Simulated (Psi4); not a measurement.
# AsH3 (arsine): wB97X/cc-pVTZ

What is the vertical ionisation energy of AsH3 (arsine) at wB97X/cc-pVTZ? 

The calculation is run with Psi4 1.11.

2 further runs of the same task are left out: 2 set aside as unsound or not needed.

**Experimental background.**

NIST CCCBDB quotes, for the gas: dipole moment 0.2 D.

The results are compared with them further down.

## 1. The system as given

The species is AsH3 (4 atoms), meant as a singlet with charge 0. SMILES: `[AsH3]`. The coordinates come from a PBE0-D4/def2-TZVP relaxation.

Bond lengths: As1–H2 1.522 Å, As1–H3 1.522 Å, As1–H4 1.522 Å. Angles: H2–As1–H3 92.0°, H2–As1–H4 92.0°, H3–As1–H4 92.0°.

## 2. The energy at wB97X/cc-pVTZ

Contents of input.inp:

```
memory 1600 MB

molecule {
  As    -0.215800     0.487600    -0.346000
  H      0.349900     0.630300     1.059400
  H     -1.068000    -0.705500     0.061100
  H      0.933900    -0.412500    -0.774500
  units angstrom
  symmetry c1
}

set {
  puream               true
  e_convergence        1e-09
  d_convergence        1e-08
  scf_type             pk
  dft_radial_points    99
  dft_spherical_points 590
}

E, wfn = energy("wb97x/cc-pVTZ", return_wfn=True)
```

Run with:

```console
$ psi4 -n 1 input.inp input.out
```

input.out:

```text
[...]
  Running in c1 symmetry.
[...]
  Nuclear repulsion =   35.153177936618192
[...]
  Multiplicity = 1
[...]
  Nalpha       = 18
  Nbeta        = 18
[...]
    Number of basis functions: 85
[...]
   @RKS iter   1: -2236.74798267159395   -2.26257e+00   2.37101e-02 ADIIS/DIIS
[...]
   @RKS iter  10: -2237.74228583823469   -4.54747e-13   2.61978e-09 DIIS
[...]
    Orbital Energies [Eh]
    ---------------------
    Doubly Occupied:
       1A   -425.660028     2A    -53.860733     3A    -48.148899
       4A    -48.148899     5A    -48.147398     6A     -7.090408
       7A     -5.151237     8A     -5.151237     9A     -5.146027
      10A     -1.750357    11A     -1.750357    12A     -1.746406
      13A     -1.746406    14A     -1.744114    15A     -0.762661
      16A     -0.467215    17A     -0.467211    18A     -0.371761
[...]
  @RKS Final Energy: -2237.74228583823469
   => Energetics <=
    Nuclear Repulsion Energy =             35.1531779366181922
    One-Electron Energy =               -3186.0318003130196303
    Two-Electron Energy =                 979.3994510630215018
    DFT Exchange-Correlation Energy =     -66.2631145248548989
    Empirical Dispersion Energy =           0.0000000000000000
    VV10 Nonlocal Energy =                  0.0000000000000000
    Total Energy =                      -2237.7422858382346931
[...]
 Multipole Moments:
 ------------------------------------------------------------------------------------
     Multipole            Electronic (a.u.)      Nuclear  (a.u.)        Total (a.u.)
 ------------------------------------------------------------------------------------
 L = 1.  Multiply by 2.5417464519 to convert [e a0] to [Debye]
 Dipole X            :         -0.8241721            0.8719188            0.0477467
 Dipole Y            :          1.8622688           -1.9702011           -0.1079323
 Dipole Z            :         -1.3213959            1.3979791            0.0765832
 Magnitude           :                                                    0.1406916
[...]
```

It took 32 s on 1 thread of AMD EPYC 7R32 (Zen 2), shared host; peak memory 1.7 GiB.

## 3. The doublet cation: energy and gradient at U-wB97X/cc-pVTZ

Contents of run_ase.py:

```python
import numpy as np
from ase.calculators.psi4 import Psi4
from ase import Atoms

atoms = Atoms(['As', 'H', 'H', 'H'], positions=[
    [-0.215800, 0.487600, -0.346000],
    [0.349900, 0.630300, 1.059400],
    [-1.068000, -0.705500, 0.061100],
    [0.933900, -0.412500, -0.774500],
])
calc = Psi4(atoms=atoms, method='wb97x', basis='cc-pVTZ', memory='1600MB', num_threads=1, charge=1, multiplicity=2, label='psi4-calc', reference='uks')
calc.psi4.set_options({'puream': True, 'e_convergence': 1e-09, 'd_convergence': 1e-08, 'scf_type': 'pk', 'dft_radial_points': 99, 'dft_spherical_points': 590, 'maxiter': 100})
atoms.calc = calc

forces = atoms.get_forces()
print(f'energy: {atoms.get_potential_energy():.6f} eV')
print('forces / eV A^-1')
print(np.round(forces, 5))
```

Run with:

```console
$ python run_ase.py
```

psi4-calc.dat:

```text
[...]
  Running in c1 symmetry.
[...]
  Nuclear repulsion =   35.153177936618192
[...]
  Multiplicity = 2
[...]
  Nalpha       = 18
  Nbeta        = 17
[...]
    Number of basis functions: 85
[...]
   @UKS iter   1: -2236.61302894906248   -2.12762e+00   2.19004e-02 ADIIS/DIIS
[...]
   @UKS iter  11: -2237.35697221371993   -4.00178e-11   7.71563e-09 DIIS
[...]
   @S^2 Observed:                7.516318270E-01
[...]
    Orbital Energies [Eh]
    ---------------------
    Alpha Occupied:
       1A   -425.995736     2A    -54.194223     3A    -48.484038
       4A    -48.481527     5A    -48.481527     6A     -7.424207
       7A     -5.487452     8A     -5.481200     9A     -5.481200
      10A     -2.083168    11A     -2.082848    12A     -2.082848
      13A     -2.077577    14A     -2.077577    15A     -1.071772
      16A     -0.752949    17A     -0.752945    18A     -0.705082
    Alpha Virtual:
      19A     -0.160498    20A     -0.160495    21A     -0.106784
      22A      0.046588    23A      0.051002    24A      0.051003
      25A      0.067830    26A      0.067831    27A      0.068406
[...]
  @UKS Final Energy: -2237.35697221371993
   => Energetics <=
    Nuclear Repulsion Energy =             35.1531779366181922
    One-Electron Energy =               -3174.3625910611704057
    Two-Electron Energy =                 967.9821606339587561
    DFT Exchange-Correlation Energy =     -66.1297197231266409
    Empirical Dispersion Energy =           0.0000000000000000
    VV10 Nonlocal Energy =                  0.0000000000000000
    Total Energy =                      -2237.3569722137199278
[...]
 Multipole Moments:
 ------------------------------------------------------------------------------------
     Multipole            Electronic (a.u.)      Nuclear  (a.u.)        Total (a.u.)
 ------------------------------------------------------------------------------------
 L = 1.  Multiply by 2.5417464519 to convert [e a0] to [Debye]
 Dipole X            :         -0.7838915            0.8719188            0.0880273
 Dipole Y            :          1.7713115           -1.9702011           -0.1988895
 Dipole Z            :         -1.2568679            1.3979791            0.1411112
 Magnitude           :                                                    0.2592648
[...]
  -Total Gradient:
     Atom            X                  Y                   Z
    ------   -----------------  -----------------  -----------------
       1       -0.022148131422     0.050027969353    -0.035497536221
       2        0.005039933184    -0.023331540619     0.003892776734
       3        0.016961958601    -0.012100424185     0.012279528584
       4        0.000140519634    -0.014570279238     0.019301667046
[...]
```

Standard output:

```text
energy: -60881.584245 eV
forces / eV A^-1
[[ 1.1389  -2.57254  1.82536]
 [-0.25916  1.19976 -0.20017]
 [-0.87222  0.62223 -0.63144]
 [-0.00723  0.74923 -0.99253]]
```

Wall time 1.8 min (1 thread of AMD EPYC 7R32 (Zen 2), shared host); peak memory 1.7 GiB.

## 4. Summary of results

Level: wB97X/cc-pVTZ.

| quantity | value |
| --- | --- |
| singlet AsH3: total energy | -2237.74229 Eh |
| singlet AsH3: dipole moment | 0.36 D |
| singlet AsH3: HOMO energy | -10.12 eV |
| singlet AsH3: LUMO energy | 2.62 eV |
| singlet AsH3: HOMO–LUMO gap | 12.74 eV |
| doublet cation: total energy | -2237.35697 Eh |
| doublet cation: HOMO energy (highest over α and β) | -19.19 eV |
| doublet cation: LUMO energy (lowest over α and β) | -11.15 eV |
| doublet cation: ⟨S²⟩ | 0.752 |
| doublet cation: largest force on an atom | 3.354 eV/Å |
| vertical ionisation energy (to the doublet cation) | 10.485 eV |

**Reading.** Removing an electron at fixed nuclei costs 10.48 eV (242 kcal/mol). −ε(HOMO) before ionisation, 10.12 eV, is 0.37 eV below this ionisation energy. At wB97X/cc-pVTZ: The measured dipole moment is 0.20 D (NIST CCCBDB); the computed value is 0.16 D (79 %) too high.
